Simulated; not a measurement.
# AgCl: what changed settings do, part 2 of 2

Aim: change settings of a sound input for AgCl at random, sound and unsound, see how each run ends, and step back from each failure until it runs.

DFT PBE, scalar-relativistic, plane waves, PAW for the reference; the trials change it, as their inputs show. The steps go on from the part before.

These settings were drawn at random to show what each does; none of the numbers is a converged property of the crystal.

The input of step 2, to which the differences refer:

```yaml
crystal:
  lattice:
    - [0.0, 2.7726629968, 2.7726629968]
    - [2.7726629968, 0.0, 2.7726629968]
    - [2.7726629968, 2.7726629968, 0.0]
  atoms:
    - { symbol: Ag, position: [0.0, 0.0, 0.0] }
    - { symbol: Cl, position: [0.5, 0.5, 0.5] }
basis:
  ecutwfc: 420
kpoints:
  mp_grid: { grid: [4, 4, 4] }
hamiltonian:
  xc: pbe
scf:
  occupations: { method: gaussian, width: 0.1 }
output:
  forces: true
  stress: true
  eigenvalues: true
```

## Step 9: Trial 6

Edit input.yaml of step 2 so:

```diff
@@ -6,3 +6,3 @@
   atoms:
-    - { symbol: Ag, position: [0.0, 0.0, 0.0] }
+    - { symbol: Ag, position: [0.0, 0.0, 0.0], spin: 2.0 }
     - { symbol: Cl, position: [0.5, 0.5, 0.5] }
@@ -16,2 +16,4 @@
   occupations: { method: gaussian, width: 0.1 }
+  lower_state_search: "off"
+  max_iter: 86
 output:
@@ -20 +22,6 @@
   eigenvalues: true
+  populations: true
+magnetization:
+  spin_polarized: true
+  initial_magnetization: 3.5
+  spin_locking: { lock_magnetization: hard }
```

The run is started by

```sh
$ dft run input.yaml --threads 1 --pin off --max-ram 1331MiB --backend cpu --events-out ev --progress --plain --runs-dir out
```

Standard output:

```text
Warning: output.stress: scf.convergence.dr2_threshold = 1e-7 eV (the SCF's general default) is looser than the 2e-10 eV advised for a printed stress (1e-10 eV for each atom of the cell: 2). What an SCF threshold leaves in a stress goes as its square root, and in the free energy as the threshold itself, and one threshold admits the most on a small cell: of the crystals measured, under no hybrid functional and no lock of the moments, on runs that ended without the residual-converged pass, on stresses that held no estimate of that error, the worst erred by over 100 MPa in a component at 1e-7 eV an atom and by under 5 at 1e-10. Set scf.convergence.dr2_threshold to 2e-10 eV or tighter. The threshold is an SCF's pass mark: one that does not reach it within its budget of iterations ends unconverged, or closes short of it on a stop that the run arms, and scf.convergence.dr2_threshold's page says what that costs each kind of run
Warning: RAYON_NUM_THREADS=1 ignored (pool sized by the plan → 1); use --threads N
Engine: dft, x86_64-unknown-linux-gnu
Pseudopotentials: kind: paw
Pseudopotential: Ag, paw, valence charge 19, recommended cutoff 420 eV (normal), Ag.paw
Pseudopotential: Cl, paw, valence charge 7, recommended cutoff 420 eV (normal), Cl.paw
Functional definition: PBE
  parameter kappa = 0.804
  parameter beta = 0.06672455060314922
  exchange = pbe_x(kappa = kappa, mu = beta*pi^2/3)
  correlation = pbe_c(beta = beta)
Crystal: 2 atoms, lattice volume = 42.631 Å³
Basis set: ecut = 420 eV, 869 PW (Γ), exchange–correlation on 54×54×54 points (8 copies of the dense FFT grid, shifted against one another)
Bands: 19, of which v1, the nominal top of the filled ones, is band 13 counted from 1 (12 counted from 0)
Symmetry: 48 space group operations
Space group: Fm-3m (ITA 225), of the structure as read, at distance tolerance 3.5e-5 Å
Magnetic group: BNS 225.116 (UNI 1618), of the structure as read, at distance tolerance 3.5e-5 Å
k-points: 8 of 64
Non-local potential: Ag, projectors of the file, l = 0: 3, l = 1: 2, l = 2: 2, l = 3: 1
Non-local potential: Cl, projectors of the file, l = 0: 2, l = 1: 2, l = 2: 2
PAW form: soft (Blöchl's): semilocal exchange-correlation on the pseudo side does not see the compensation charge
PAW one-centre angular grid: Ag, 590 points (default); XC on 64 Gauss nodes
PAW one-centre angular grid: Cl, 110 points (default); XC on 64 Gauss nodes
Initial density: superposition of atomic densities (chi_scale 0.1, normalization cell, long waves kept (reshape's long-wave potential 0.00 eV rms))
Starting moments: Σ|m| = 3.5 μB on 2 of 2 sites
Initial wavefunctions: pseudopotential atomic-orbital guess
Functional: x = pbe(κ = 0.804, μ = 0.2195149727645171), c = pbe(β = 0.06672455060314922)
SCF iter   1: F=—  HF=-8661.266962 eV  |F-HF|=—  |Δ(HF+E_count)|=         —  Δρ=8.59e-2 (↑5.56e-2 ↓8.59e-2)  dr2=3.96e0  dr2_m=1.56e0  M=3.500 μB ∫|m|=3.500 μB  β_m=0.30  ethr=3.10e-3  ⟨swp⟩=5.5  Hψ=1371  notcnv=0
preconditioner: auto → none  [insulator: Δε(μ)=0.212 eV  Ē_g=11.939 eV  σ=0.100 eV  W_gap=0.52  n_scr=14 (ndim 8)  ℏωp=24.1 eV  f_vac=0.013  D(μ)=2.05/eV (n_scr^D=14)  ε∞_Penn≈5.1]
SCF iter   2: F=—  HF=-8660.949813 eV  |F-HF|=—  |Δ(HF+E_count)|=   3.17e-1  Δρ=4.98e-2 (↑4.98e-2 ↓3.27e-2)  dr2=2.23e0  dr2_m=2.73e-1  M=3.500 μB ∫|m|=3.500 μB  β_m=0.28  ethr=3.10e-3  ⟨swp⟩=2.9  Hψ=697  notcnv=0  defer=15
preconditioner: auto → Kerker (q_TF=auto, 2.512 Å⁻¹)  [metal: Δε(μ)=0.056 eV  Ē_g=11.520 eV  σ=0.100 eV  W_gap=0.30  n_scr=14 (ndim 8)  ℏωp=24.1 eV  f_vac=0.000  D(μ)=3.57/eV (n_scr^D=50)]
spin=Collinear: Kerker preconditioning applied to the charge; magnetization (m = ρ↑ − ρ↓) channel mixes plain (no charge-response kernel on spin).
SCF iter   3: F=—  HF=-8660.767554 eV  |F-HF|=—  |Δ(HF+E_count)|=   1.82e-1  Δρ=3.58e-2 (↑3.58e-2 ↓2.56e-2)  dr2=2.64e-1  dr2_m=3.21e-1  M=3.500 μB ∫|m|=3.500 μB  β_m=0.47  ethr=3.10e-3  ⟨swp⟩=2.1  Hψ=489  notcnv=0  defer=15
SCF iter   4: F=—  HF=-8660.856089 eV  |F-HF|=—  |Δ(HF+E_count)|=   8.85e-2  Δρ=1.02e-2 (↑1.02e-2 ↓8.03e-3)  dr2=8.50e-2  dr2_m=1.95e-2  M=3.500 μB ∫|m|=3.500 μB  β_m=0.64  ethr=1.02e-3  ⟨swp⟩=2.1  Hψ=524  notcnv=0  defer=15
SCF iter   5: F=—  HF=-8660.871418 eV  |F-HF|=—  |Δ(HF+E_count)|=   1.53e-2  Δρ=1.15e-2 (↑1.37e-3 ↓1.15e-2)  dr2=9.76e-2  dr2_m=1.31e-2  M=3.500 μB ∫|m|=3.500 μB  β_m=0.62  ethr=3.27e-4  ⟨swp⟩=2.0  Hψ=449  notcnv=0  defer=15
SCF iter   6: F=—  HF=-8660.861267 eV  |F-HF|=—  |Δ(HF+E_count)|=   1.02e-2  Δρ=4.79e-3 (↑5.07e-4 ↓4.79e-3)  dr2=1.76e-2  dr2_m=2.06e-3  M=3.500 μB ∫|m|=3.500 μB  β_m=0.81  ethr=3.27e-4  ⟨swp⟩=1.0  Hψ=375  notcnv=0  defer=15
SCF iter   7: F=—  HF=-8660.859387 eV  |F-HF|=—  |Δ(HF+E_count)|=   1.88e-3  Δρ=1.57e-4 (↑1.53e-4 ↓1.57e-4)  dr2=5.52e-5  dr2_m=1.05e-6  M=3.500 μB ∫|m|=3.500 μB  β_m=0.90  ethr=6.75e-5  ⟨swp⟩=1.0  Hψ=289  notcnv=0  defer=15
SCF iter   8: F=—  HF=-8660.859399 eV  |F-HF|=—  |Δ(HF+E_count)|=   1.27e-5  Δρ=1.41e-4 (↑6.27e-5 ↓1.41e-4)  dr2=1.03e-5  dr2_m=2.88e-6  M=3.500 μB ∫|m|=3.500 μB  β_m=0.90  ethr=2.12e-7  ⟨swp⟩=2.3  Hψ=435  notcnv=0  defer=15
SCF iter   9: F=—  HF=-8660.859401 eV  |F-HF|=—  |Δ(HF+E_count)|=   2.08e-6  Δρ=4.77e-5 (↑6.09e-6 ↓4.77e-5)  dr2=1.86e-6  dr2_m=1.98e-7  M=3.500 μB ∫|m|=3.500 μB  β_m=0.93  ethr=3.98e-8  ⟨swp⟩=2.0  Hψ=371  notcnv=0  defer=15
SCF iter  10: F=-8660.859401 eV  HF=-8660.859401 eV  |F-HF|=5.15e-9  |Δ(HF+E_count)|=   1.15e-7  Δρ=3.08e-6 (↑1.55e-6 ↓3.08e-6)  dr2=9.50e-9  dr2_m=4.52e-10  M=3.500 μB ∫|m|=3.500 μB  ethr=3.85e-10  ⟨swp⟩=6.2  Hψ=1251  notcnv=0
SCF 1 converged in 10 iterations: F = -8660.859401 eV  dr2 = 9.50e-9
SCF converged after 10 iterations
Stability checked in part: among states of this total moment the steps that led to this state did not find it unstable. No probe was made; neither looks for a lower state of another moment (fixed_total_moment; see scf.lower_state_search)
Magnetization: 3.5000 μB (14.7500 up, 11.2500 down)
Absolute magnetization: 3.5000 μB (∫|ρ↑−ρ↓|)
Spin contamination: 0.0012 ħ² per cell (⟨S²⟩ above its minimum at these occupations)
Per-site moments (μB) at R_I (Å): [(1.2071312320554781, 1.14372348618), (1.2464914757571601, 1.14372348618)]
Free energy (F): -8660.859401 eV
Harris-Foulkes:  -8660.859401 eV  (|F-HF|=5.15e-9)
Internal energy: -8660.839934 eV  (E = F + TS)
E sigma→0 (E₀):  -8660.849668 eV
Entropy (-TS):   -0.019467 eV (-9.734 meV/atom)
Fermi energy:    10.152278 (↑ 14.631464, ↓ 5.673092) eV
--- Per-component energies (eV) ---
  E_band       = -386.849003
  E_kinetic    = 685.528437
  E_local      = -3155.302543  (includes V_loc(G=0)·N_el)
  E_nonlocal   = 106.549337
  E_hartree    = 1366.034419
  E_xc         = -290.139066
  E_vxc        = -354.538828  (∫ρ·V_xc dr)
  E_paw        = -4556.510680  (= ΣΔE_a)
  E_vpaw       = -401.159984  (= ΣTr[D̂ρ^β])
  E_aug_tail   = 0.000403  (compensation charges beyond the density's cutoff)
  E_ewald      = -2817.000242
  E_smearing   = -0.019467  (= −TS)
  E_closure    = 0.000000  (closes the sum)
  Σ components = -8660.859401   (vs F -8660.859401, Δ=0.00e0)
--- Forces (eV/Å), atoms counted from 1 ---
  atom   1  Ag    -0.00000000     0.00000000     0.00000000
  atom   2  Cl     0.00000000    -0.00000000     0.00000000
  max |Σ_I F_I| component: 1.23e-29 eV/Å
--- Stress (GPa, compression-positive) ---
       14.817918      -0.000000       0.000000
        0.000000      14.817918       0.000000
       -0.000000       0.000000      14.817918
  P = ⅓ Tr σ = 14.8179 GPa (148.179 kbar)
--- Band table (eV; the first three rows and the last of 16) ---
  k-point 0 ↑: bands = ["-84.1624", "-47.5688", "-47.5688", "-47.5688", "-8.6257", "3.5981", "3.5981", "3.9018", "3.9018", "3.9018", "4.3417", "4.3417", "4.3417", "7.8428", "17.7779", "17.7779", "17.7779", "19.5185", "20.3095"]
  k-point 1 ↑: bands = ["-84.1624", "-47.5700", "-47.5690", "-47.5690", "-8.4394", "2.5895", "2.7217", "2.7217", "4.0263", "4.0263", "4.3666", "5.4563", "5.4563", "9.7838", "14.8096", "16.1868", "16.1868", "19.1073", "19.1073"]
  k-point 2 ↑: bands = ["-84.1623", "-47.5713", "-47.5692", "-47.5692", "-8.2386", "1.6215", "2.2769", "2.2769", "4.1824", "4.1824", "4.5542", "6.1493", "6.1493", "11.3334", "13.2366", "14.7367", "14.7367", "20.4435", "20.4435"]
  k-point 7 ↓: bands = ["-83.4766", "-46.8609", "-46.8609", "-46.8603", "-6.7268", "3.5761", "3.9668", "3.9668", "4.9458", "5.0955", "5.2053", "5.2053", "6.2452", "12.3462", "16.3410", "16.3410", "16.3880", "21.7615", "21.7615"]
--- Löwdin populations: 2 sites ---
  site symbol       q [e]    m [muB]
     0     Ag     18.4053     1.4878
     1     Cl      6.7479     1.2009
  spilling = 0.032569 (of n_electrons = 26.000000)
```

Wall time 3.8 s (1 thread of an x86-64 CPU, shared host); peak memory 0.3 GiB.

The run converges in 10 SCF iterations on 8 irreducible k-points: energy 5.01 eV per atom above the reference, pressure 14.82 GPa, no gap on the mesh, cell moment 3.50 μB.

## Step 10: Trial 7

input.yaml reads:

```yaml
crystal:
  lattice:
    - [0.0, 2.6489224748, 2.6489224748]
    - [2.6489224748, 0.0, 2.6489224748]
    - [2.6489224748, 2.6489224748, 0.0]
  atoms:
    - { symbol: Ag, position: [0.0, 0.0, 0.0] }
    - { symbol: Cl, position: [0.5, 0.5, 0.5] }
basis:
  ecutwfc: "12 Ha"
  ecutrho_ratio: 2
kpoints:
  mp_grid: { grid: [4, 4, 4] }
hamiltonian:
  xc: pbesol
scf:
  occupations: { method: gaussian, width: 0.1 }
  max_iter: 71
output:
  forces: true
  stress: true
  eigenvalues: true
  optics: { e_range: [0, 10], sigma: 0.2 }
```

The run is started by

```sh
$ dft run input.yaml --threads 1 --pin off --max-ram 1331MiB --backend cpu --events-out ev --progress --plain --runs-dir out
```

Standard output (excerpt; [...] marks lines left out):

```text
Warning: basis.ecutwfc = 326.536634951856 eV is below the records' recommended 420 eV, and the density's cutoff is lower with it unless basis.ecutrho_ratio is high enough to keep the records' density cutoff: compare with a run at a higher cutoff
Warning: basis.ecutrho_ratio = 2 (ecutrho = 653.073269903712 eV) is below the records' recommended 1680 eV
settings of this run that can trade accuracy for cost: basis.ecutrho_ratio < 4. Do not mix this run's numbers with those of runs without the same settings; the input reference describes each key
Warning: RAYON_NUM_THREADS=1 ignored (pool sized by the plan → 1); use --threads N
[...]
Pseudopotentials: kind: paw
Pseudopotential: Ag, paw, valence charge 19, recommended cutoff 420 eV (normal), Ag.paw
Pseudopotential: Cl, paw, valence charge 7, recommended cutoff 420 eV (normal), Cl.paw
Functional definition: PBEsol
[...]
Crystal: 2 atoms, lattice volume = 37.174 Å³
Basis set: ecut = 326.536634951856 eV, 531 PW (Γ), exchange–correlation on 40×40×40 points (8 copies of the dense FFT grid, shifted against one another)
[...]
SCF iter   8: F=-8583.711608 eV  HF=-8583.711608 eV  |F-HF|=1.82e-12  |Δ(HF+E_count)|=  9.09e-12  Δρ=3.01e-8  dr2=2.49e-13  ethr=1.00e-12  ⟨swp⟩=4.9  Hψ=529  notcnv=0
[...]
NSCF: frozen V_eff on 1 k-points
SCF converged after 8 iterations
Free energy (F): -8583.711608 eV
[...]
E sigma→0 (E₀):  -8583.711608 eV
Fermi energy:    10.899447 eV
[...]
--- Forces (eV/Å), atoms counted from 1 ---
  atom   1  Ag     0.00000000    -0.00000000     0.00000000
  atom   2  Cl    -0.00000000     0.00000000     0.00000000
[...]
--- Stress (GPa, compression-positive) ---
        6.530983      -0.000000      -0.000000
        0.000000       6.530983       0.000000
       -0.000000      -0.000000       6.530983
  P = ⅓ Tr σ = 6.5310 GPa (65.310 kbar)
--- Band table (eV; the first three rows and the last of 8) ---
  k-point 0: bands = ["-79.6682", "-43.2224", "-43.2224", "-43.2224", "-5.6306", "7.3715", "7.3715", "7.3715", "7.4227", "7.4227", "7.5971", "7.5971", "7.5971", "11.2580", "20.9895", "20.9895", "20.9895"]
[...]
settings of this run that can trade accuracy for cost: basis.ecutrho_ratio < 4. Do not mix this run's numbers with those of runs without the same settings; the input reference describes each key
```

It took 12 s on 1 thread of an x86-64 CPU, shared host; peak memory 0.44 GiB.

The run converges in 8 SCF iterations on 8 irreducible k-points: pressure 6.53 GPa, gap between the k-points 0.74 eV. It warns that the cutoff lies under the recommended one.

## Step 11: Summary of the trials

This closing draws on all 2 parts.

```
trial                                                                            keys drawn  first outcome      set back  last run, energy against the reference (per atom)  its CPU time
    1                                  the band count, the charge, the task, the functional      converged          none                                                n/a         2.7 s
    2                                                           the occupations, the solver      converged          none                                           0.00 meV         1.4 s
    3     the band count, the wavefunction cutoff, the SCF limits, the k-points, the mixing      converged          none                                           32.41 eV         1.2 s
    4                                         the SCF limits, the k-points, the occupations        refused  the k-points                                           0.00 meV         1.5 s
    5                                                               the wavefunction cutoff      converged          none                                            1.01 eV         1.1 s
    6                                                                     the spin settings      converged          none                                            5.01 eV         3.1 s
    7  the structure, the wavefunction cutoff, the density cutoff, the task, the functional      converged          none                                                n/a         9.9 s
```

Of the 7 drawn inputs in this table 6 converged at once. Energies (at zero smearing) are compared only where functional, U, dispersion, potentials, charge, fields and number of atoms are the reference's. The inputs are trials, many of them unsound on purpose. Their numbers show the effect of the settings and aren't properties of the material.
